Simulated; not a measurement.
# AlCu₃: two normal modes frozen in

A grid of calculations on AlCu₃ (Fm-3m, No. 225; 4 atoms in the cell), to see where the energy is lowest and how it rises around there.

Computed with an electronic-structure code (DFT PBEsol, scalar-relativistic, plane waves, PAW, unless a step's input says otherwise).

1 further run of the same task is left out (set aside as unsound or not needed). Runs told in other sessions of the task aren't counted.

## (1) The system as given

Symmetry: Fm-3m, No. 225, cubic system. Conventional cell: a = 5.776 Å, b = 5.776 Å, c = 5.776 Å, α = 90.00°, β = 90.00°, γ = 90.00°. Al (site symmetry m-3m) is surrounded by 8 Cu at 2.50 Å. Cu (site symmetry m-3m) is surrounded by 8 Cu at 2.50 Å. Cu (site symmetry -43m) has 4 Al at 2.50 Å and 4 Cu at 2.50 Å in its first shell of neighbours.

As a file:

```
Al Cu
1.0
     0.00000    2.88801    2.88801
     2.88801    0.00000    2.88801
     2.88801    2.88801    0.00000
Al Cu
1 3
Cartesian
  0.0000 0.0000 0.0000
  2.8880 2.8880 2.8880
  1.4440 1.4440 1.4440
  4.3320 4.3320 4.3320
```

The structure comes from the Materials Project (structure only).

## (2) Probe: one point at the start

input.yaml reads:

```yaml
crystal:
  lattice:
    - [0.0, 2.888010988, 2.888010988]
    - [2.888010988, 0.0, 2.888010988]
    - [2.888010988, 2.888010988, 0.0]
  atoms:
    - { symbol: Al, position: [0.0, 0.0, 0.0] }
    - { symbol: Cu, position: [0.5, 0.5, 0.5] }
    - { symbol: Cu, position: [0.25, 0.25, 0.25] }
    - { symbol: Cu, position: [0.75, 0.75, 0.75] }
basis:
  ecutwfc: 520.0
kpoints:
  mp_grid: { grid: [6, 6, 6] }
hamiltonian:
  xc: pbesol
  pseudopotentials: { kind: paw, paw: { folder: soft_1 } }
scf:
  occupations: { method: gaussian, width: 0.1 }
output:
  forces: true
  stress: true
  eigenvalues: true
```

Launch:

```
$ dft run input.yaml --threads 2 --pin off --max-ram 4096MiB --backend cpu --events-out ev --progress --plain --runs-dir out
```

Output, cut to the lines that bear on the results:

```text
[...]
SCF converged after 8 iterations
Free energy (F): -20291.595532 eV
[...]
E sigma→0 (E₀):  -20291.592920 eV
Entropy (-TS):   -0.005225 eV (-1.306 meV/atom)
Fermi energy:    14.973107 eV
[...]
--- Forces (eV/Å), atoms counted from 1 ---
  atom   1  Al    -0.00000000     0.00000000     0.00000000
  atom   2  Cu     0.00000000    -0.00000000     0.00000000
  atom   3  Cu     0.00000000    -0.00000000    -0.00000000
  atom   4  Cu     0.00000000     0.00000000    -0.00000000
[...]
--- Stress (GPa, compression-positive) ---
       -0.630885      -0.000000       0.000000
        0.000000      -0.630885       0.000000
        0.000000       0.000000      -0.630885
  P = ⅓ Tr σ = -0.6309 GPa (-6.309 kbar)
--- Band table (eV; the first three rows and the last of 16) ---
[...]
```

Wall time 0.86 s (2 threads of Intel Xeon 6975P-C (Granite Rapids), shared host); peak memory 0.38 GiB.

The probe gives pressure -0.6 GPa, largest force 0.00 eV/Å, gap on this mesh none (metal). The gap decides the next run's mesh: 12×12×12 points.

## (3) Relaxing cell and atoms

Changes to input.yaml since step 2:

```diff
@@ -13,3 +13,3 @@
 kpoints:
-  mp_grid: { grid: [6, 6, 6] }
+  mp_grid: { grid: [12, 12, 12] }
 hamiltonian:
@@ -23 +23,6 @@
   eigenvalues: true
+relax:
+  adjacent_minimum: "off"
+  f_tol: 0.005
+  max_steps: 80
+  cell: { stress_tol: 0.05 }
```

Launch:

```
$ dft run input.yaml --threads 2 --pin off --max-ram 4096MiB --backend cpu --events-out ev --progress --plain --runs-dir out
```

Output:

```text
Warning: <dir> the record states the generating functional pbe (its physics header spells it `PBE`), which answers neither for hamiltonian.xc's functional nor for the pbesol family's — results may be inconsistent (PPs are generated against a specific XC)
Warning: <dir> the record states the generating functional pbe (its physics header spells it `PBE`), which answers neither for hamiltonian.xc's functional nor for the pbesol family's — results may be inconsistent (PPs are generated against a specific XC)
Warning: RAYON_NUM_THREADS=2 ignored (pool sized by the plan → 2); use --threads N
Engine: dft, x86_64-unknown-linux-gnu
Pseudopotentials: kind: paw
Pseudopotential: Al, paw, valence charge 3, recommended cutoff 420 eV (normal), <dir>
Pseudopotential: Cu, paw, valence charge 19, recommended cutoff 420 eV (normal), <dir>
Functional definition: PBEsol
  exchange = pbesol_x
  correlation = pbesol_c
Crystal: 4 atoms, lattice volume = 48.176 Å³
Basis set: ecut = 520 eV, 1291 PW (Γ), exchange–correlation on 64×64×64 points (8 copies of the dense FFT grid, shifted against one another)
Bands: 36, of which v1, the nominal top of the filled ones, is band 30 counted from 1 (29 counted from 0)
Symmetry: 48 space group operations
Space group: Fm-3m (ITA 225), of the structure as read, at distance tolerance 3.6e-5 Å
k-points: 72 of 1728
Non-local potential: Al, projectors of the file, l = 0: 2, l = 1: 2, l = 2: 1
Non-local potential: Cu, projectors of the file, l = 0: 3, l = 1: 2, l = 2: 3, l = 3: 1
PAW form: soft (Blöchl's): semilocal exchange-correlation on the pseudo side does not see the compensation charge
PAW frozen core: Al, regenerated for the run's functional, and the local potential with it (the file was generated under x = pbe(κ = 0.804, μ = 0.2195149727645171), c = pbe(β = 0.06672455060314922))
PAW frozen core: Cu, regenerated for the run's functional, and the local potential with it (the file was generated under x = pbe(κ = 0.804, μ = 0.2195149727645171), c = pbe(β = 0.06672455060314922))
PAW one-centre angular grid: Al, 110 points (default); XC on 64 Gauss nodes
PAW one-centre angular grid: Cu, 590 points (default); XC on 64 Gauss nodes
Initial density: superposition of atomic densities (chi_scale 0.1, normalization cell, long waves kept (reshape's long-wave potential 0.00 eV rms))
Initial wavefunctions: pseudopotential atomic-orbital guess
Functional: x = pbesol(κ = 0.804, μ = 0.12345679012345678), c = pbesol(β = 0.046)
SCF iter   1: F=—  HF=-20296.550069 eV  |F-HF|=—  |Δ(HF+E_count)|=         —  Δρ=3.14e-1  dr2=3.07e1  ethr=3.10e-3  ⟨swp⟩=4.7  Hψ=8711  notcnv=0
preconditioner: auto → Kerker (q_TF=auto, 2.830 Å⁻¹)  [metal: Δε(μ)=0.015 eV  Ē_g=7.614 eV  σ=0.100 eV  W_gap=0.08  n_scr=14 (ndim 8)  ℏωp=32.1 eV  f_vac=0.000  D(μ)=1.49/eV (n_scr^D=14)]
SCF iter   2: F=—  HF=-20292.515280 eV  |F-HF|=—  |Δ(HF+E_count)|=    4.03e0  Δρ=8.19e-2  dr2=2.88e0  ethr=3.10e-3  ⟨swp⟩=2.1  Hψ=5676  notcnv=0  defer=95
SCF iter   3: F=—  HF=-20291.778188 eV  |F-HF|=—  |Δ(HF+E_count)|=   7.37e-1  Δρ=5.15e-2  dr2=1.17e0  ethr=3.10e-3  ⟨swp⟩=2.0  Hψ=3473  notcnv=0  defer=100
SCF iter   4: F=—  HF=-20291.569421 eV  |F-HF|=—  |Δ(HF+E_count)|=   2.09e-1  Δρ=1.03e-2  dr2=5.20e-2  ethr=1.95e-3  ⟨swp⟩=2.0  Hψ=3825  notcnv=0  defer=100
SCF iter   5: F=—  HF=-20291.612685 eV  |F-HF|=—  |Δ(HF+E_count)|=   4.33e-2  Δρ=7.91e-3  dr2=1.73e-2  ethr=8.66e-5  ⟨swp⟩=2.1  Hψ=4811  notcnv=0  defer=102
SCF iter   6: F=—  HF=-20291.607849 eV  |F-HF|=—  |Δ(HF+E_count)|=   4.84e-3  Δρ=1.32e-3  dr2=5.80e-4  ethr=2.88e-5  ⟨swp⟩=2.0  Hψ=3990  notcnv=0  defer=102
SCF iter   7: F=—  HF=-20291.609391 eV  |F-HF|=—  |Δ(HF+E_count)|=   1.54e-3  Δρ=5.77e-4  dr2=1.94e-4  ethr=9.67e-7  ⟨swp⟩=2.0  Hψ=4639  notcnv=0  defer=102
SCF iter   8: F=—  HF=-20291.609344 eV  |F-HF|=—  |Δ(HF+E_count)|=   4.77e-5  Δρ=1.33e-4  dr2=1.30e-5  ethr=3.23e-7  ⟨swp⟩=2.0  Hψ=3498  notcnv=0  defer=102
SCF iter   9: F=—  HF=-20291.609338 eV  |F-HF|=—  |Δ(HF+E_count)|=   6.07e-6  Δρ=3.31e-5  dr2=4.64e-7  ethr=2.17e-8  ⟨swp⟩=2.0  Hψ=3727  notcnv=0  defer=102
SCF iter  10: F=—  HF=-20291.609338 eV  |F-HF|=—  |Δ(HF+E_count)|=   9.91e-8  Δρ=8.42e-6  dr2=2.06e-8  ethr=1.67e-10  ⟨swp⟩=9.4  Hψ=11609  notcnv=0
SCF iter  11: F=-20291.609338 eV  HF=-20291.609338 eV  |F-HF|=6.88e-10  |Δ(HF+E_count)|=   2.00e-8  Δρ=4.20e-6  dr2=5.85e-9  ethr=3.44e-11  ⟨swp⟩=3.1  Hψ=7228  notcnv=0
SCF 1 converged in 11 iterations: F = -20291.609338 eV  dr2 = 5.85e-9
relax step   1: F+E_penalty+E_count = -20291.60933751 eV  Δ(F+E_penalty+E_count) = +0.000e0 eV  max|allowed force component| = 1.214e-17 eV/Å  Δτ_max = 0.0000 Å  P = -0.722 GPa  Ω = 48.176 Å³  (11 SCF iters, dr2 threshold 1.00e-7 eV, accepted)
Crystal: 4 atoms, lattice volume = 48.042 Å³
Initial density: handed on by an earlier stage of this run
Initial wavefunctions: those handed on with the density
iter 1 solved again at ethr=8.30e-7 eV; its pass at ethr=3.10e-3 eV (dr2=4.98e-4 eV) is discarded
SCF iter   1: F=—  HF=-20291.609867 eV  |F-HF|=—  |Δ(HF+E_count)|=         —  Δρ=1.16e-3  dr2=4.55e-4  ethr=8.30e-7  ⟨swp⟩=1.0  Hψ=8668  notcnv=0
preconditioner: auto → Kerker (q_TF=auto, 2.831 Å⁻¹)  [metal: Δε(μ)=0.033 eV  Ē_g=8.917 eV  σ=0.100 eV  W_gap=0.19  n_scr=14 (ndim 8)  ℏωp=32.1 eV  f_vac=0.002  D(μ)=1.00/eV (n_scr^D=8)]
SCF iter   2: F=—  HF=-20291.609797 eV  |F-HF|=—  |Δ(HF+E_count)|=   7.01e-5  Δρ=2.29e-4  dr2=3.15e-5  ethr=7.59e-7  ⟨swp⟩=2.4  Hψ=3566  notcnv=0
SCF iter   3: F=—  HF=-20291.609782 eV  |F-HF|=—  |Δ(HF+E_count)|=   1.56e-5  Δρ=1.79e-4  dr2=1.81e-5  ethr=5.25e-8  ⟨swp⟩=2.0  Hψ=3681  notcnv=0
SCF iter   4: F=—  HF=-20291.609780 eV  |F-HF|=—  |Δ(HF+E_count)|=   2.11e-6  Δρ=7.13e-5  dr2=1.53e-6  ethr=3.01e-8  ⟨swp⟩=2.1  Hψ=3405  notcnv=0
SCF iter   5: F=—  HF=-20291.609781 eV  |F-HF|=—  |Δ(HF+E_count)|=   1.47e-6  Δρ=3.43e-5  dr2=5.55e-7  ethr=2.55e-9  ⟨swp⟩=2.0  Hψ=3549  notcnv=0
SCF iter   6: F=-20291.609781 eV  HF=-20291.609781 eV  |F-HF|=2.39e-8  |Δ(HF+E_count)|=   1.63e-7  Δρ=1.13e-5  dr2=4.93e-8  ethr=6.67e-10  ⟨swp⟩=5.0  Hψ=10440  notcnv=0
SCF 2 converged in 6 iterations: F = -20291.609781 eV  dr2 = 4.93e-8
relax step   2: F+E_penalty+E_count = -20291.60978099 eV  Δ(F+E_penalty+E_count) = -4.435e-4 eV  max|allowed force component| = 9.021e-17 eV/Å  Δτ_max = 0.0000 Å  P = -0.307 GPa  Ω = 48.042 Å³  energy of the carried Pulay correction = +1.423e-5 eV  (6 SCF iters, dr2 threshold 4.00e-7 eV, accepted)
Crystal: 4 atoms, lattice volume = 47.944 Å³
Basis set: ecut = 520 eV, 1243 PW (Γ), exchange–correlation on 64×64×64 points (8 copies of the dense FFT grid, shifted against one another)
iter 1 solved again at ethr=4.63e-7 eV; its pass at ethr=3.10e-3 eV (dr2=2.78e-4 eV) is discarded
SCF iter   1: F=—  HF=-20291.609931 eV  |F-HF|=—  |Δ(HF+E_count)|=         —  Δρ=8.66e-4  dr2=2.54e-4  ethr=4.63e-7  ⟨swp⟩=1.0  Hψ=8632  notcnv=0
preconditioner: auto → Kerker (q_TF=auto, 2.832 Å⁻¹)  [metal: Δε(μ)=0.034 eV  Ē_g=8.934 eV  σ=0.100 eV  W_gap=0.19  n_scr=14 (ndim 8)  ℏωp=32.2 eV  f_vac=0.002  D(μ)=1.00/eV (n_scr^D=8)]
SCF iter   2: F=—  HF=-20291.609899 eV  |F-HF|=—  |Δ(HF+E_count)|=   3.17e-5  Δρ=1.77e-4  dr2=1.89e-5  ethr=4.23e-7  ⟨swp⟩=2.4  Hψ=3541  notcnv=0
SCF iter   3: F=—  HF=-20291.609886 eV  |F-HF|=—  |Δ(HF+E_count)|=   1.39e-5  Δρ=1.41e-4  dr2=1.10e-5  ethr=3.16e-8  ⟨swp⟩=2.0  Hψ=3659  notcnv=0
SCF iter   4: F=—  HF=-20291.609884 eV  |F-HF|=—  |Δ(HF+E_count)|=   1.47e-6  Δρ=5.26e-5  dr2=8.71e-7  ethr=1.84e-8  ⟨swp⟩=2.2  Hψ=3476  notcnv=0
SCF iter   5: F=—  HF=-20291.609885 eV  |F-HF|=—  |Δ(HF+E_count)|=   8.16e-7  Δρ=2.55e-5  dr2=3.23e-7  ethr=1.45e-9  ⟨swp⟩=2.0  Hψ=3658  notcnv=0
SCF iter   6: F=-20291.609885 eV  HF=-20291.609885 eV  |F-HF|=1.36e-8  |Δ(HF+E_count)|=   1.13e-7  Δρ=9.06e-6  dr2=3.12e-8  ethr=3.92e-10  ⟨swp⟩=4.8  Hψ=10039  notcnv=0
SCF 3 converged in 6 iterations: F = -20291.609885 eV  dr2 = 3.12e-8
relax step   3: F+E_penalty+E_count = -20291.60988486 eV  Δ(F+E_penalty+E_count) = -1.039e-4 eV  max|allowed force component| = 1.041e-16 eV/Å  Δτ_max = 0.0000 Å  P = +0.003 GPa  Ω = 47.944 Å³  energy of the carried Pulay correction = +2.472e-5 eV  (6 SCF iters, dr2 threshold 2.35e-7 eV, accepted)
Initial wavefunctions: pseudopotential atomic-orbital guess (no wavefunctions were taken with the density)
iter 1 solved again at ethr=7.33e-9 eV; its pass at ethr=3.10e-3 eV (dr2=4.40e-6 eV) is discarded
SCF iter   1: F=—  HF=-20291.609858 eV  |F-HF|=—  |Δ(HF+E_count)|=         —  Δρ=1.18e-5  dr2=3.99e-8  ethr=7.33e-9  ⟨swp⟩=3.3  Hψ=16378  notcnv=0
preconditioner: auto → Kerker (q_TF=auto, 2.832 Å⁻¹)  [metal: Δε(μ)=0.033 eV  Ē_g=8.940 eV  σ=0.100 eV  W_gap=0.18  n_scr=14 (ndim 8)  ℏωp=32.2 eV  f_vac=0.002  D(μ)=0.99/eV (n_scr^D=8)]
SCF iter   2: F=—  HF=-20291.609862 eV  |F-HF|=—  |Δ(HF+E_count)|=   3.83e-6  Δρ=1.35e-5  dr2=5.41e-8  ethr=6.65e-11  ⟨swp⟩=2.0  Hψ=3824  notcnv=0
SCF iter   3: F=—  HF=-20291.609862 eV  |F-HF|=—  |Δ(HF+E_count)|=   2.23e-9  Δρ=8.81e-6  dr2=1.71e-8  ethr=6.65e-11  ⟨swp⟩=2.0  Hψ=3871  notcnv=0
SCF iter   4: F=—  HF=-20291.609862 eV  |F-HF|=—  |Δ(HF+E_count)|=   4.04e-9  Δρ=2.31e-6  dr2=1.14e-9  ethr=2.85e-11  ⟨swp⟩=2.0  Hψ=4531  notcnv=0
SCF iter   5: F=—  HF=-20291.609862 eV  |F-HF|=—  |Δ(HF+E_count)|=   4.42e-9  Δρ=7.03e-7  dr2=5.14e-10  ethr=1.90e-12  ⟨swp⟩=2.0  Hψ=4739  notcnv=0
SCF iter   6: F=-20291.609862 eV  HF=-20291.609862 eV  |F-HF|=2.18e-11  |Δ(HF+E_count)|=  1.78e-10  Δρ=1.77e-7  dr2=1.67e-11  ethr=1.00e-12  ⟨swp⟩=2.2  Hψ=8927  notcnv=0
SCF 4 converged in 6 iterations: F = -20291.609862 eV  dr2 = 1.67e-11
relax step   4: F+E_penalty+E_count = -20291.60986223 eV  Δ(F+E_penalty+E_count) = +2.263e-5 eV  max|allowed force component| = 8.789e-17 eV/Å  Δτ_max = 0.0000 Å  P = +0.002 GPa  Ω = 47.944 Å³  stress off target by 2.17e-3 GPa  SCF on the basis re-selected at this cell (its energy is not comparable with the rows above)  (6 SCF iters)
basis re-selected at this cell: Δ(F+E_penalty+E_count) = +2.263e-5 eV, ΔP = -0.001 GPa vs the last step (what re-selecting the basis moved, of the pressure what is left beyond the Pulay correction that the steps carried, after the strain that the cell walked since its last selection, with what the two solves' SCF thresholds leave and, on support functions, any second-order correction that the steps lacked; it is no measure of the basis error at this ecutwfc). This SCF's stress stands 2.17e-3 GPa from its target on what of the cell is left free (relax.cell.stress_tol is 5.00e-2 GPa) and its largest allowed force component is 8.79e-17 eV/Å (relax.f_tol is 5.00e-3 eV/Å): within both
SCF converged after 6 iterations
Free energy (F): -20291.609862 eV
Harris-Foulkes:  -20291.609862 eV  (|F-HF|=2.18e-11)
Internal energy: -20291.604896 eV  (E = F + TS)
E sigma→0 (E₀):  -20291.607379 eV
Entropy (-TS):   -0.004966 eV (-1.242 meV/atom)
Fermi energy:    15.036571 eV
--- Per-component energies (eV) ---
  E_band       = -1171.573672
  E_kinetic    = 812.381217
  E_local      = -15226.233073  (includes V_loc(G=0)·N_el)
  E_nonlocal   = 2679.935377
  E_hartree    = 6539.703985
  E_xc         = -246.065205
  E_vxc        = -299.860433  (∫ρ·V_xc dr)
  E_paw        = -5789.638134  (= ΣΔE_a)
  E_vpaw       = -2217.205702  (= ΣTr[D̂ρ^β])
  E_aug_tail   = 0.001058  (compensation charges beyond the density's cutoff)
  E_ewald      = -9062.327868
  E_core_change = 0.637747  (= ΣΔE_core)
  E_smearing   = -0.004966  (= −TS)
  E_closure    = 0.000000  (closes the sum)
  Σ components = -20291.609862   (vs F -20291.609862, Δ=0.00e0)
--- Forces (eV/Å), atoms counted from 1 ---
  atom   1  Al    -0.00000000     0.00000000    -0.00000000
  atom   2  Cu     0.00000000    -0.00000000    -0.00000000
  atom   3  Cu    -0.00000000    -0.00000000    -0.00000000
  atom   4  Cu     0.00000000     0.00000000     0.00000000
  max |Σ_I F_I| component: 2.78e-17 eV/Å
--- Stress (GPa, compression-positive) ---
        0.002168       0.000000       0.000000
        0.000000       0.002168       0.000000
        0.000000       0.000000       0.002168
  P = ⅓ Tr σ = 0.0022 GPa (0.022 kbar)
--- Band table (eV; the first three rows and the last of 72) ---
  k-point 0: bands = ["-97.8465", "-97.8439", "-97.5268", "-55.3717", "-55.3717", "-55.3717", "-55.3632", "-55.3632", "-55.3632", "-55.0474", "-55.0474", "-55.0474", "4.3611", "10.3155", "10.3155", "10.4026", "10.4026", "10.4026", "11.2442", "11.2442", "11.2442", "12.2834", "12.2834", "12.2834", "12.4710", "12.4710", "12.5898", "12.5898", "18.7881", "18.7881", "18.7881", "19.2285", "19.2285", "19.2285", "20.2038", "21.5714"]
  k-point 1: bands = ["-97.8464", "-97.8439", "-97.5268", "-55.3719", "-55.3716", "-55.3716", "-55.3634", "-55.3634", "-55.3630", "-55.0475", "-55.0474", "-55.0474", "4.4577", "10.2869", "10.2869", "10.3620", "10.4740", "10.4740", "11.2359", "11.2359", "11.2476", "12.2077", "12.2254", "12.2254", "12.5040", "12.5040", "12.5824", "12.5824", "17.4222", "18.3960", "18.3960", "19.4607", "19.6756", "19.6756", "20.8002", "21.5631"]
  k-point 2: bands = ["-97.8463", "-97.8441", "-97.5268", "-55.3721", "-55.3713", "-55.3713", "-55.3638", "-55.3638", "-55.3626", "-55.0477", "-55.0472", "-55.0472", "4.7454", "10.2414", "10.2774", "10.2774", "10.6037", "10.6037", "11.2120", "11.2146", "11.2146", "12.0220", "12.1030", "12.1030", "12.5368", "12.5368", "12.5792", "12.5792", "15.8527", "17.9742", "17.9742", "19.2450", "19.9011", "19.9011", "21.0903", "21.4537"]
  k-point 71: bands = ["-97.8451", "-97.8451", "-97.5271", "-55.3777", "-55.3732", "-55.3684", "-55.3684", "-55.3592", "-55.3592", "-55.0478", "-55.0478", "-55.0457", "8.4325", "9.2619", "9.2619", "9.7725", "11.0806", "11.1194", "11.1543", "11.1543", "11.4159", "11.4159", "11.8413", "11.9814", "12.5185", "12.5185", "12.6867", "12.6983", "12.8672", "13.0772", "13.0772", "20.6341", "20.6341", "20.7182", "20.8033", "26.2343"]
--- Relaxed structure (3 steps of the walk, 3 accepted, 1 SCFs on fresh bases) ---
  F+E_penalty+E_count = -20291.60986223 eV   max|allowed force component| = 8.789e-17 eV/Å   (the final SCF, on the basis selected at the relaxed cell)
  cell:  # Å, volume = 47.9436 Å³
    - [2.547686016447795e-35, 2.883369474448571, 2.883369474448571]
    - [2.883369474448571, 2.961684994120562e-34, 2.883369474448571]
    - [2.883369474448571, 2.883369474448571, 2.0063027379526388e-34]
  atoms:
    - { symbol: Al, position: [-1.0202774568048833e-36, -7.489270693567766e-36, 8.531256181368499e-36] }
    - { symbol: Cu, position: [0.5, 0.5, 0.5] }
    - { symbol: Cu, position: [0.25, 0.25, 0.25] }
    - { symbol: Cu, position: [0.75, 0.75, 0.75] }
```

Wall time 10 s (2 threads of Intel Xeon 6975P-C (Granite Rapids), shared host); peak memory 0.5 GiB.

Step by step:

```csv
step,energy from step 1 (eV/cell),largest force component (eV/Å),pressure (GPa),volume (Å³)
1,0.0000,0.0000,-0.72,48.18
2,-0.0004,0.0000,-0.31,48.04
3,-0.0005,0.0000,0.00,47.94
4,-0.0005,0.0000,0.00,47.94
```

Step 1 is the start. Step 4 repeats the geometry before it on a plane-wave basis chosen anew for that cell, so its energy need not be comparable with the rows above.

Lengths and angles in the start's conventional setting:

|  | before | after | change |
| --- | --- | --- | --- |
| a (Å) | 5.776 | 5.767 | -0.2 % |
| b (Å) | 5.776 | 5.767 | -0.2 % |
| c (Å) | 5.776 | 5.767 | -0.2 % |
| volume (Å³/atom) | 12.04 | 11.99 | -0.5 % |
| shortest distance (Å) | 2.501 | 2.497 | -0.2 % |
| space group (0.01 Å) | Fm-3m | Fm-3m | same |

Forces and stress were held to the start's 48 operations: a distortion of lower symmetry was not tested.

## (4) The zero of the map

input.yaml reads:

```yaml
crystal:
  lattice:
    - [0.0, 2.8833694744, 2.8833694744]
    - [2.8833694744, 0.0, 2.8833694744]
    - [2.8833694744, 2.8833694744, 0.0]
  atoms:
    - { symbol: Al, position: [0.0, 0.0, 0.0] }
    - { symbol: Cu, position: [0.5, 0.5, 0.5] }
    - { symbol: Cu, position: [0.25, 0.25, 0.25] }
    - { symbol: Cu, position: [0.75, 0.75, 0.75] }
basis:
  ecutwfc: 520.0
kpoints:
  mp_grid: { grid: [12, 12, 12] }
hamiltonian:
  xc: pbesol
  pseudopotentials: { kind: paw, paw: { folder: soft_1 } }
scf:
  occupations: { method: gaussian, width: 0.15 }
output:
  forces: true
  stress: true
  eigenvalues: true
  write_density: true
  write_potential: true
  elf: true
  volumetric_format: npy
```

Launch:

```
$ dft run input.yaml --threads 2 --pin off --max-ram 4096MiB --backend cpu --events-out ev --progress --plain --runs-dir out
```

Output, cut to the lines that bear on the results:

```text
[...]
SCF converged after 11 iterations
Free energy (F): -20291.612970 eV
[...]
E sigma→0 (E₀):  -20291.607380 eV
Entropy (-TS):   -0.011180 eV (-2.795 meV/atom)
Fermi energy:    15.053945 eV
[...]
--- Forces (eV/Å), atoms counted from 1 ---
  atom   1  Al    -0.00000000    -0.00000000    -0.00000000
  atom   2  Cu     0.00000000    -0.00000000     0.00000000
  atom   3  Cu     0.00000000     0.00000000     0.00000000
  atom   4  Cu     0.00000000     0.00000000    -0.00000000
[...]
--- Stress (GPa, compression-positive) ---
        0.003606      -0.000000      -0.000000
        0.000000       0.003606       0.000000
       -0.000000      -0.000000       0.003606
  P = ⅓ Tr σ = 0.0036 GPa (0.036 kbar)
--- Band table (eV; the first three rows and the last of 72) ---
[...]
```

Wall time 3.6 s (2 threads of Intel Xeon 6975P-C (Granite Rapids), shared host); peak memory 0.48 GiB.

Axes a, b and c in the maps are those of this run's conventional cell (a, b, c = 5.767, 5.767, 5.767 Å).

Density in a lattice plane of the grid's cell (edges 5.77 and 5.77 Å, at 0.000 of the third edge), which holds Al and Cu.

Ten even steps from '0' (0.05 e/Å³) to '9' (68.31 e/Å³):
```
000000000003530000000000
000000000000000000000000
000000000000000000000000
000000000000000000000000
000000000000000000000000
000000000000000000000000
000000000000000000000000
000000000000000000000000
530000000000000000000003
961000000000000000000016
530000000000000000000003
000000000000000000000000
000000000000000000000000
000000000000000000000000
000000000000000000000000
000000000000000000000000
000000000000000000000000
000000000000000000000000
000000000003530000000000
000000000016961000000000
```
Columns run along the first of these edges and rows up along the second, over one cell in 24 and 20 even steps from the bottom left corner. Atoms in the plane (fractional): Al at (0.00, 0.00), Al at (0.50, 0.50), Cu at (0.00, 0.50), Cu at (0.50, 0.00).

ELF in the same plane.

Values, 12 rows by 12 columns:
```
0.05 0.23 0.51 0.37 0.19 0.15 0.23 0.15 0.19 0.37 0.51 0.23
0.47 0.51 0.43 0.33 0.28 0.19 0.17 0.19 0.28 0.33 0.44 0.51
0.37 0.37 0.33 0.28 0.33 0.37 0.37 0.37 0.33 0.28 0.33 0.37
0.17 0.19 0.28 0.33 0.43 0.51 0.47 0.51 0.44 0.33 0.28 0.19
0.23 0.15 0.19 0.37 0.51 0.23 0.05 0.23 0.51 0.37 0.19 0.15
0.89 0.23 0.17 0.37 0.47 0.05 0.89 0.05 0.47 0.37 0.17 0.23
0.23 0.15 0.19 0.37 0.51 0.23 0.05 0.23 0.51 0.37 0.19 0.15
0.17 0.19 0.28 0.33 0.44 0.51 0.47 0.51 0.43 0.33 0.28 0.19
0.37 0.37 0.33 0.28 0.33 0.37 0.37 0.37 0.33 0.28 0.33 0.37
0.47 0.51 0.44 0.33 0.28 0.19 0.17 0.19 0.28 0.33 0.43 0.51
0.05 0.23 0.51 0.37 0.19 0.15 0.23 0.15 0.19 0.37 0.51 0.23
0.89 0.05 0.47 0.37 0.17 0.23 0.89 0.23 0.17 0.37 0.47 0.05
```
Columns run along the first of these edges and rows up along the second, over one cell in 12 and 12 even steps from the bottom left corner. Atoms in the plane (fractional): Al at (0.00, 0.00), Al at (0.50, 0.50), Cu at (0.00, 0.50), Cu at (0.50, 0.00).

Both are smooth fields of the valence electrons: close to the nuclei they are not physical.

Maxima of ELF outside the ion cores: 0.54 in the shell around Al, 1.0 Å from Al.

(Continued in part 2 of 3.)
